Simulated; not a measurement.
# Cu: which structure is lowest, part 2 of 4

2 trial structures of Cu are relaxed, then compared.

DFT PBE, scalar-relativistic, plane waves, PAW.

## 4. Relaxing cell and atoms (candidate A)

input.yaml

```yaml
crystal:
  lattice:
    - [2.5596714308, 0.0, 0.0]
    - [-1.2798357154, 2.2167404844, 0.0]
    - [0.0, 0.0, 4.2283891296]
  atoms:
    - { symbol: Cu, position: [0.3333333333, 0.6666666667, 0.25] }
    - { symbol: Cu, position: [0.6666666667, 0.3333333333, 0.75] }
basis:
  ecutwfc: 420
kpoints:
  mp_grid: { grid: [24, 24, 14] }
hamiltonian:
  xc: pbe
scf:
  occupations: { method: gaussian, width: 0.1 }
output:
  forces: true
  stress: true
  eigenvalues: true
relax:
  adjacent_minimum: "off"
  f_tol: 0.01
  max_steps: 80
  cell: { stress_tol: 0.05 }
```

Output:

```text
Warning: RAYON_NUM_THREADS=1 ignored (pool sized by the plan → 1); use --threads N
Engine: dft, x86_64-unknown-linux-gnu
Pseudopotentials: kind: paw
Pseudopotential: Cu, paw, valence charge 19, recommended cutoff 420 eV (normal), Cu.paw
Functional definition: PBE
  parameter kappa = 0.804
  parameter beta = 0.06672455060314922
  exchange = pbe_x(kappa = kappa, mu = beta*pi^2/3)
  correlation = pbe_c(beta = beta)
Crystal: 2 atoms, lattice volume = 23.992 Å³
Basis set: ecut = 420 eV, 465 PW (Γ), exchange–correlation on 36×36×60 points (8 copies of the dense FFT grid, shifted against one another)
Bands: 23, of which v1, the nominal top of the filled ones, is band 19 counted from 1 (18 counted from 0)
Symmetry: 24 space group operations
Space group: P63/mmc (ITA 194), of the structure as read, at distance tolerance 2.9e-5 Å
k-points: 488 of 8064
Non-local potential: Cu, projectors of the file, l = 0: 3, l = 1: 2, l = 2: 3, l = 3: 1
PAW form: soft (Blöchl's): semilocal exchange-correlation on the pseudo side does not see the compensation charge
PAW one-centre angular grid: Cu, 590 points (default); XC on 64 Gauss nodes
Initial density: superposition of atomic densities (neutral atoms: chi_scale 0, normalization atom), corrected by the library's trained network
Initial wavefunctions: pseudopotential atomic-orbital guess
Functional: x = pbe(κ = 0.804, μ = 0.2195149727645171), c = pbe(β = 0.06672455060314922)
SCF iter   1: F=—  HF=-13250.332716 eV  |F-HF|=—  |Δ(HF+E_count)|=         —  Δρ=1.26e-3  dr2=1.26e-4  ethr=1.77e-3  ⟨swp⟩=4.7  Hψ=41036  notcnv=0
preconditioner: auto → none  [metal: Δε(μ)=0.019 eV  Ē_g=10.716 eV  σ=0.100 eV  W_gap=0.11  n_scr=8 (ndim 8)  ℏωp=35.6 eV  f_vac=0.000  D(μ)=0.68/eV (n_scr^D=2)  sad-step TF]
SCF iter   2: F=—  HF=-13250.333061 eV  |F-HF|=—  |Δ(HF+E_count)|=   3.45e-4  Δρ=8.25e-4  dr2=7.10e-5  ethr=3.32e-7  ⟨swp⟩=3.1  Hψ=27975  notcnv=0
SCF iter   3: F=—  HF=-13250.333122 eV  |F-HF|=—  |Δ(HF+E_count)|=   6.12e-5  Δρ=3.32e-4  dr2=1.19e-5  ethr=1.87e-7  ⟨swp⟩=2.0  Hψ=16487  notcnv=0
SCF iter   4: F=—  HF=-13250.333121 eV  |F-HF|=—  |Δ(HF+E_count)|=   5.55e-7  Δρ=2.98e-5  dr2=8.48e-8  ethr=3.13e-8  ⟨swp⟩=2.0  Hψ=16526  notcnv=0
iter 5 did not close the SCF: its close was put off for the readings that it lacked (scf_convergence_deferred on its scf_iter line)
SCF iter   5: F=-13250.333121 eV  HF=-13250.333121 eV  |F-HF|=5.23e-9  |Δ(HF+E_count)|=   1.49e-8  Δρ=9.65e-6  dr2=4.40e-9  ethr=2.23e-10  ⟨swp⟩=1.6  Hψ=14632  notcnv=0
SCF iter   6: F=-13250.333121 eV  HF=-13250.333121 eV  |F-HF|=1.64e-11  |Δ(HF+E_count)|=   9.40e-9  Δρ=5.24e-7  dr2=2.55e-11  ethr=1.16e-11  ⟨swp⟩=2.6  Hψ=37896  notcnv=0
SCF 1 converged in 6 iterations: F = -13250.333121 eV  dr2 = 2.55e-11
relax step   1: F+E_penalty+E_count = -13250.33312148 eV  Δ(F+E_penalty+E_count) = +0.000e0 eV  max|allowed force component| = 4.626e-18 eV/Å  Δτ_max = 0.0000 Å  P = -0.295 GPa  Ω = 23.992 Å³  (6 SCF iters, dr2 threshold 1.00e-7 eV, accepted)
Crystal: 2 atoms, lattice volume = 23.964 Å³
Initial density: handed on by an earlier stage of this run
Initial wavefunctions: those handed on with the density
iter 1 solved again at ethr=9.77e-8 eV; its pass at ethr=3.10e-3 eV (dr2=3.71e-5 eV) is discarded
SCF iter   1: F=—  HF=-13250.333551 eV  |F-HF|=—  |Δ(HF+E_count)|=         —  Δρ=4.91e-4  dr2=3.45e-5  ethr=9.77e-8  ⟨swp⟩=2.1  Hψ=51999  notcnv=0
preconditioner: auto → none  [metal: Δε(μ)=0.026 eV  Ē_g=10.718 eV  σ=0.100 eV  W_gap=0.14  n_scr=8 (ndim 8)  ℏωp=35.6 eV  f_vac=0.000  D(μ)=0.66/eV (n_scr^D=2)]
SCF iter   2: F=—  HF=-13250.333540 eV  |F-HF|=—  |Δ(HF+E_count)|=   1.11e-5  Δρ=8.92e-5  dr2=5.80e-7  ethr=9.08e-8  ⟨swp⟩=2.1  Hψ=15494  notcnv=0
SCF iter   3: F=—  HF=-13250.333540 eV  |F-HF|=—  |Δ(HF+E_count)|=   4.21e-7  Δρ=4.76e-5  dr2=2.88e-7  ethr=1.53e-9  ⟨swp⟩=2.0  Hψ=19801  notcnv=0
iter 4 did not close the SCF: its close was put off for the readings that it lacked (scf_convergence_deferred on its scf_iter line)
SCF iter   4: F=-13250.333540 eV  HF=-13250.333540 eV  |F-HF|=2.01e-9  |Δ(HF+E_count)|=   4.28e-8  Δρ=5.90e-6  dr2=2.93e-9  ethr=7.57e-10  ⟨swp⟩=2.4  Hψ=15123  notcnv=0
iter 5 did not close the SCF: its close was put off for the readings that it lacked (scf_convergence_deferred on its scf_iter line)
SCF iter   5: F=-13250.333540 eV  HF=-13250.333540 eV  |F-HF|=9.82e-11  |Δ(HF+E_count)|=   2.32e-9  Δρ=6.68e-7  dr2=5.39e-11  ethr=7.71e-12  ⟨swp⟩=2.0  Hψ=16286  notcnv=0
SCF iter   6: F=-13250.333540 eV  HF=-13250.333540 eV  |F-HF|=0.00e0  |Δ(HF+E_count)|=  1.82e-11  Δρ=5.99e-8  dr2=3.14e-13  ethr=1.00e-12  ⟨swp⟩=1.2  Hψ=24613  notcnv=0
SCF 2 converged in 6 iterations: F = -13250.333540 eV  dr2 = 3.14e-13
relax step   2: F+E_penalty+E_count = -13250.33353992 eV  Δ(F+E_penalty+E_count) = -4.184e-4 eV  max|allowed force component| = 1.850e-17 eV/Å  Δτ_max = 0.0000 Å  P = -0.141 GPa  Ω = 23.964 Å³  energy of the carried Pulay correction = +2.163e-5 eV  (6 SCF iters, dr2 threshold 2.00e-7 eV, accepted)
Crystal: 2 atoms, lattice volume = 23.947 Å³
iter 1 solved again at ethr=8.80e-8 eV; its pass at ethr=3.10e-3 eV (dr2=3.35e-5 eV) is discarded
SCF iter   1: F=—  HF=-13250.333832 eV  |F-HF|=—  |Δ(HF+E_count)|=         —  Δρ=4.25e-4  dr2=1.81e-5  ethr=8.80e-8  ⟨swp⟩=3.3  Hψ=59511  notcnv=0
preconditioner: auto → none  [metal: Δε(μ)=0.009 eV  Ē_g=10.714 eV  σ=0.100 eV  W_gap=0.05  n_scr=8 (ndim 8)  ℏωp=35.6 eV  f_vac=0.000  D(μ)=0.64/eV (n_scr^D=2)]
SCF iter   2: F=—  HF=-13250.333823 eV  |F-HF|=—  |Δ(HF+E_count)|=   9.24e-6  Δρ=1.53e-4  dr2=1.63e-6  ethr=4.76e-8  ⟨swp⟩=2.5  Hψ=15656  notcnv=0
SCF iter   3: F=—  HF=-13250.333822 eV  |F-HF|=—  |Δ(HF+E_count)|=   3.07e-7  Δρ=4.97e-5  dr2=2.75e-7  ethr=4.29e-9  ⟨swp⟩=2.3  Hψ=17606  notcnv=0
iter 4 did not close the SCF: its close was put off for the readings that it lacked (scf_convergence_deferred on its scf_iter line)
SCF iter   4: F=-13250.333822 eV  HF=-13250.333822 eV  |F-HF|=1.25e-9  |Δ(HF+E_count)|=   2.33e-8  Δρ=5.07e-6  dr2=2.47e-9  ethr=7.23e-10  ⟨swp⟩=2.1  Hψ=15607  notcnv=0
iter 5 did not close the SCF: its close was put off for the readings that it lacked (scf_convergence_deferred on its scf_iter line)
SCF iter   5: F=-13250.333822 eV  HF=-13250.333822 eV  |F-HF|=3.64e-12  |Δ(HF+E_count)|=   1.88e-9  Δρ=3.08e-7  dr2=5.23e-12  ethr=6.49e-12  ⟨swp⟩=2.1  Hψ=16840  notcnv=0
SCF iter   6: F=-13250.333822 eV  HF=-13250.333822 eV  |F-HF|=3.64e-12  |Δ(HF+E_count)|=  7.28e-12  Δρ=2.92e-8  dr2=6.09e-14  ethr=1.00e-12  ⟨swp⟩=1.2  Hψ=24567  notcnv=0
SCF 3 converged in 6 iterations: F = -13250.333822 eV  dr2 = 6.09e-14
relax step   3: F+E_penalty+E_count = -13250.33382229 eV  Δ(F+E_penalty+E_count) = -2.824e-4 eV  max|allowed force component| = 2.313e-18 eV/Å  Δτ_max = 0.0000 Å  P = -0.052 GPa  Ω = 23.947 Å³  energy of the carried Pulay correction = +3.400e-5 eV  (6 SCF iters, dr2 threshold 2.00e-7 eV, accepted)
Crystal: 2 atoms, lattice volume = 23.932 Å³
iter 1 solved again at ethr=2.20e-8 eV; its pass at ethr=3.10e-3 eV (dr2=8.36e-6 eV) is discarded
SCF iter   1: F=—  HF=-13250.333842 eV  |F-HF|=—  |Δ(HF+E_count)|=         —  Δρ=2.40e-4  dr2=8.78e-6  ethr=2.20e-8  ⟨swp⟩=2.1  Hψ=50587  notcnv=0
preconditioner: auto → none  [metal: Δε(μ)=0.003 eV  Ē_g=10.725 eV  σ=0.100 eV  W_gap=0.02  n_scr=8 (ndim 8)  ℏωp=35.6 eV  f_vac=0.000  D(μ)=0.64/eV (n_scr^D=2)]
SCF iter   2: F=—  HF=-13250.333835 eV  |F-HF|=—  |Δ(HF+E_count)|=   6.77e-6  Δρ=2.02e-5  dr2=3.87e-8  ethr=2.20e-8  ⟨swp⟩=2.1  Hψ=15406  notcnv=0
SCF iter   3: F=—  HF=-13250.333835 eV  |F-HF|=—  |Δ(HF+E_count)|=   7.90e-8  Δρ=1.45e-5  dr2=4.05e-8  ethr=1.02e-10  ⟨swp⟩=2.0  Hψ=20535  notcnv=0
iter 4 did not close the SCF: its close was put off for the readings that it lacked (scf_convergence_deferred on its scf_iter line)
SCF iter   4: F=-13250.333835 eV  HF=-13250.333835 eV  |F-HF|=3.75e-10  |Δ(HF+E_count)|=   1.00e-8  Δρ=1.67e-6  dr2=1.63e-10  ethr=1.02e-10  ⟨swp⟩=2.2  Hψ=14964  notcnv=0
iter 5 did not close the SCF: its close was put off for the readings that it lacked (scf_convergence_deferred on its scf_iter line)
SCF iter   5: F=-13250.333835 eV  HF=-13250.333835 eV  |F-HF|=1.82e-12  |Δ(HF+E_count)|=  4.71e-10  Δρ=1.29e-7  dr2=2.59e-12  ethr=1.00e-12  ⟨swp⟩=2.0  Hψ=16403  notcnv=0
SCF iter   6: F=-13250.333835 eV  HF=-13250.333835 eV  |F-HF|=1.82e-12  |Δ(HF+E_count)|=  5.46e-12  Δρ=1.90e-8  dr2=2.55e-14  ethr=1.00e-12  ⟨swp⟩=1.0  Hψ=24496  notcnv=0
SCF 4 converged in 6 iterations: F = -13250.333835 eV  dr2 = 2.55e-14
relax step   4: F+E_penalty+E_count = -13250.33383510 eV  Δ(F+E_penalty+E_count) = -1.282e-5 eV  max|allowed force component| = 1.619e-17 eV/Å  Δτ_max = 0.0000 Å  P = +0.034 GPa  Ω = 23.932 Å³  energy of the carried Pulay correction = +4.546e-5 eV  (6 SCF iters, dr2 threshold 1.10e-8 eV, accepted)
Initial wavefunctions: pseudopotential atomic-orbital guess (no wavefunctions were taken with the density)
iter 1 solved again at ethr=4.68e-10 eV; its pass at ethr=3.10e-3 eV (dr2=1.78e-7 eV) is discarded
SCF iter   1: F=—  HF=-13250.333793 eV  |F-HF|=—  |Δ(HF+E_count)|=         —  Δρ=1.64e-5  dr2=9.32e-9  ethr=4.68e-10  ⟨swp⟩=4.1  Hψ=82186  notcnv=0
preconditioner: auto → none  [metal: Δε(μ)=0.002 eV  Ē_g=10.726 eV  σ=0.100 eV  W_gap=0.01  n_scr=8 (ndim 8)  ℏωp=35.6 eV  f_vac=0.000  D(μ)=0.64/eV (n_scr^D=2)]
SCF iter   2: F=—  HF=-13250.333788 eV  |F-HF|=—  |Δ(HF+E_count)|=   4.96e-6  Δρ=8.67e-6  dr2=4.01e-9  ethr=2.45e-11  ⟨swp⟩=2.0  Hψ=16753  notcnv=0
SCF iter   3: F=—  HF=-13250.333788 eV  |F-HF|=—  |Δ(HF+E_count)|=   5.85e-9  Δρ=3.16e-6  dr2=1.14e-9  ethr=1.05e-11  ⟨swp⟩=2.0  Hψ=16349  notcnv=0
iter 4 did not close the SCF: its close was put off for the readings that it lacked (scf_convergence_deferred on its scf_iter line)
SCF iter   4: F=-13250.333788 eV  HF=-13250.333788 eV  |F-HF|=9.09e-12  |Δ(HF+E_count)|=  1.96e-10  Δρ=3.82e-7  dr2=1.18e-11  ethr=3.00e-12  ⟨swp⟩=2.0  Hψ=16162  notcnv=0
iter 5 did not close the SCF: its close was put off for the readings that it lacked (scf_convergence_deferred on its scf_iter line)
SCF iter   5: F=-13250.333788 eV  HF=-13250.333788 eV  |F-HF|=5.46e-12  |Δ(HF+E_count)|=  1.46e-11  Δρ=9.46e-8  dr2=1.01e-12  ethr=1.00e-12  ⟨swp⟩=1.0  Hψ=11224  notcnv=0
iter 6 did not close the SCF: its close was put off for the readings that it lacked (scf_convergence_deferred on its scf_iter line)
SCF iter   6: F=-13250.333788 eV  HF=-13250.333788 eV  |F-HF|=1.82e-12  |Δ(HF+E_count)|=  3.64e-12  Δρ=1.55e-8  dr2=2.19e-14  ethr=1.00e-12  ⟨swp⟩=1.0  Hψ=11224  notcnv=0
iter 7 did not close the SCF: its close was put off for the readings that it lacked (scf_convergence_deferred on its scf_iter line)
SCF iter   7: F=-13250.333788 eV  HF=-13250.333788 eV  |F-HF|=1.82e-12  |Δ(HF+E_count)|=  3.64e-12  Δρ=1.38e-9  dr2=2.27e-16  ethr=1.00e-12  ⟨swp⟩=1.0  Hψ=11224  notcnv=0
SCF iter   8: F=-13250.333788 eV  HF=-13250.333788 eV  |F-HF|=1.82e-12  |Δ(HF+E_count)|=  1.82e-12  Δρ=9.58e-11  dr2=8.21e-19  ethr=1.00e-12  ⟨swp⟩=1.8  Hψ=27977  notcnv=0
SCF 5 converged in 8 iterations: F = -13250.333788 eV  dr2 = 8.21e-19
relax step   5: F+E_penalty+E_count = -13250.33378754 eV  Δ(F+E_penalty+E_count) = +4.756e-5 eV  max|allowed force component| = 2.082e-17 eV/Å  Δτ_max = 0.0000 Å  P = +0.037 GPa  Ω = 23.932 Å³  stress off target by 4.00e-2 GPa  SCF on the basis re-selected at this cell (its energy is not comparable with the rows above)  (8 SCF iters)
basis re-selected at this cell: Δ(F+E_penalty+E_count) = +4.756e-5 eV, ΔP = +0.002 GPa vs the last step (what re-selecting the basis moved, of the pressure what is left beyond the Pulay correction that the steps carried, after the strain that the cell walked since its last selection, with what the two solves' SCF thresholds leave and, on support functions, any second-order correction that the steps lacked; it is no measure of the basis error at this ecutwfc). This SCF's stress stands 4.00e-2 GPa from its target on what of the cell is left free (relax.cell.stress_tol is 5.00e-2 GPa) and its largest allowed force component is 2.08e-17 eV/Å (relax.f_tol is 1.00e-2 eV/Å): within both
SCF converged after 8 iterations
Free energy (F): -13250.333788 eV
Harris-Foulkes:  -13250.333788 eV  (|F-HF|=1.82e-12)
Internal energy: -13250.330598 eV  (E = F + TS)
E sigma→0 (E₀):  -13250.332193 eV
Entropy (-TS):   -0.003189 eV (-1.595 meV/atom)
Fermi energy:    16.474292 eV
--- Per-component energies (eV) ---
  E_band       = -727.752526
  E_kinetic    = 599.602218
  E_local      = -8149.679389  (includes V_loc(G=0)·N_el)
  E_nonlocal   = 779.945745
  E_hartree    = 3588.759299
  E_xc         = -178.944430
  E_vxc        = -230.912303  (∫ρ·V_xc dr)
  E_paw        = -3326.048344  (= ΣΔE_a)
  E_vpaw       = -904.227875  (= ΣTr[D̂ρ^β])
  E_aug_tail   = 0.000479  (compensation charges beyond the density's cutoff)
  E_ewald      = -6563.966178
  E_smearing   = -0.003189  (= −TS)
  E_closure    = -0.000000  (closes the sum)
  Σ components = -13250.333788   (vs F -13250.333788, Δ=0.00e0)
--- Forces (eV/Å), atoms counted from 1 ---
  atom   1  Cu     0.00000000    -0.00000000     0.00000000
  atom   2  Cu    -0.00000000     0.00000000     0.00000000
  max |Σ_I F_I| component: 0.00e0 eV/Å
--- Stress (GPa, compression-positive) ---
        0.034765      -0.000000       0.000000
       -0.000000       0.034765       0.000000
        0.000000       0.000000       0.040001
  P = ⅓ Tr σ = 0.0365 GPa (0.365 kbar)
--- Band table (eV; the first three rows and the last of 488) ---
  k-point 0: bands = ["-96.0495", "-96.0368", "-53.4641", "-53.3808", "-53.3808", "-53.3656", "-53.3656", "-53.3630", "7.1772", "11.4649", "13.5137", "13.5833", "13.5833", "13.7866", "13.7866", "14.0778", "14.0778", "14.8102", "14.8102", "15.4519", "20.1359", "37.7689", "37.9596"]
  k-point 1: bands = ["-96.0493", "-96.0369", "-53.4628", "-53.3806", "-53.3806", "-53.3658", "-53.3658", "-53.3642", "7.2233", "11.4367", "13.5048", "13.5742", "13.5742", "13.7776", "13.7776", "14.0989", "14.0989", "14.8077", "14.8077", "15.2209", "20.4841", "37.7751", "38.0056"]
  k-point 2: bands = ["-96.0489", "-96.0374", "-53.4591", "-53.3800", "-53.3800", "-53.3680", "-53.3664", "-53.3664", "7.3607", "11.3407", "13.4789", "13.5528", "13.5528", "13.7523", "13.7523", "14.1556", "14.1556", "14.6973", "14.7993", "14.7993", "21.3698", "37.7214", "37.8568"]
  k-point 487: bands = ["-96.0334", "-96.0334", "-53.4468", "-53.4468", "-53.4283", "-53.4283", "-53.3848", "-53.3848", "12.6485", "12.6485", "12.7576", "12.7576", "13.2650", "13.2650", "14.0668", "14.0668", "14.8388", "14.8388", "20.4991", "20.4991", "21.9736", "21.9736", "23.2548"]
--- Relaxed structure (4 steps of the walk, 4 accepted, 1 SCFs on fresh bases) ---
  F+E_penalty+E_count = -13250.33378754 eV   max|allowed force component| = 2.082e-17 eV/Å   (the final SCF, on the basis selected at the relaxed cell)
  cell:  # Å, volume = 23.9318 Å³
    - [2.5649146898082864, 0.0, 0.0]
    - [-1.2824573449041432, 2.2212812799138595, 0.0]
    - [0.0, 0.0, 4.200480054843816]
  atoms:
    - { symbol: Cu, position: [0.3333333333333333, 0.6666666666666666, 0.25] }
    - { symbol: Cu, position: [0.6666666666666666, 0.3333333333333333, 0.7500000000000001] }
```

Wall time 53 s (1 thread of an x86-64 CPU, shared host); peak memory 0.54 GiB.

Step by step:

| step | energy from step 1 (eV/cell) | largest force component (eV/Å) | pressure (GPa) | volume (Å³) |
| --- | --- | --- | --- | --- |
| 1 | 0.0000 | 0.0000 | -0.30 | 23.99 |
| 2 | -0.0004 | 0.0000 | -0.14 | 23.96 |
| 3 | -0.0007 | 0.0000 | -0.05 | 23.95 |
| 4 | -0.0007 | 0.0000 | 0.03 | 23.93 |
| 5 | -0.0007 | 0.0000 | 0.04 | 23.93 |

Step 1 is the start. Step 5 repeats the geometry before it on a plane-wave basis chosen anew for that cell, so its energy need not be comparable with the rows above.

|  | before | after | change |
| --- | --- | --- | --- |
| a (Å) | 2.560 | 2.565 | +0.2 % |
| b (Å) | 2.560 | 2.565 | +0.2 % |
| c (Å) | 4.228 | 4.200 | -0.7 % |
| volume (Å³/atom) | 12.00 | 11.97 | -0.3 % |
| shortest distance (Å) | 2.560 | 2.565 | +0.2 % |
| space group (0.01 Å) | P6_3/mmc | P6_3/mmc | same |

The run keeps the 24 symmetry operations of the start, so it could not have lowered the symmetry.

## 5. Candidate B: structure listed in a database for this formula (I4/mmm, No. 139)

It takes space group I4/mmm (No. 139, tetragonal). Conventional cell: a = 2.886 Å, b = 2.886 Å, c = 2.752 Å, α = 90.00°, β = 90.00°, γ = 90.00°. Cu (site symmetry 4/mmm) is surrounded by 10 Cu at 2.46 to 2.75 Å.

```cif
data_structure
_symmetry_space_group_name_H-M 'I4/mmm'
_symmetry_Int_Tables_number 139
_cell_length_a 2.8856
_cell_length_b 2.8856
_cell_length_c 2.7522
_cell_angle_alpha 90.000
_cell_angle_beta 90.000
_cell_angle_gamma 90.000
_cell_volume 22.92
loop_
_atom_site_label
_atom_site_type_symbol
_atom_site_symmetry_multiplicity
_atom_site_Wyckoff_symbol
_atom_site_fract_x
_atom_site_fract_y
_atom_site_fract_z
_atom_site_occupancy
Cu1 Cu 2 a 0.00000 0.00000 0.00000 1
```

## 6. Quick check of gap, pressure and forces (candidate B)

input.yaml

```yaml
crystal:
  lattice:
    - [-1.44279332, 1.44279332, 1.37608145]
    - [1.44279332, -1.44279332, 1.37608145]
    - [1.44279332, 1.44279332, -1.37608145]
  atoms:
    - { symbol: Cu, position: [0.0, 0.0, 0.0] }
basis:
  ecutwfc: 420
kpoints:
  mp_grid: { grid: [8, 8, 8] }
hamiltonian:
  xc: pbe
scf:
  occupations: { method: gaussian, width: 0.1 }
  lower_state_search: "off"
output:
  forces: true
  stress: true
  eigenvalues: true
```

Output (excerpt; [...] marks lines left out):

```text
[...]
SCF converged after 6 iterations
Free energy (F): -6625.090199 eV
[...]
E sigma→0 (E₀):  -6625.087644 eV
Entropy (-TS):   -0.005110 eV (-5.110 meV/atom)
Fermi energy:    17.524459 eV
[...]
--- Forces (eV/Å), atoms counted from 1 ---
  atom   1  Cu     0.00000000     0.00000000     0.00000000
[...]
--- Stress (GPa, compression-positive) ---
        7.310264      -0.000000       0.000000
       -0.000000       7.310264       0.000000
        0.000000       0.000000       7.827547
  P = ⅓ Tr σ = 7.4827 GPa (74.827 kbar)
--- Band table (eV; the first three rows and the last of 59) ---
  k-point 0: bands = ["-95.2361", "-52.5394", "-52.5394", "-52.5336", "7.7899", "14.1157", "14.3185", "14.3185", "15.2004", "15.4018", "42.3065", "42.3065", "43.5657", "46.0536"]
[...]
```

Run time: 0.67 s. Hardware: 1 thread of an x86-64 CPU, shared host; peak memory 0.3 GiB.

Read-out: pressure 7.5 GPa, largest force 0.00 eV/Å, gap on this mesh none (metal). With stress or forces this large, a rough relaxation on a coarse mesh goes ahead of the careful one.

[end of part 2 of 4]
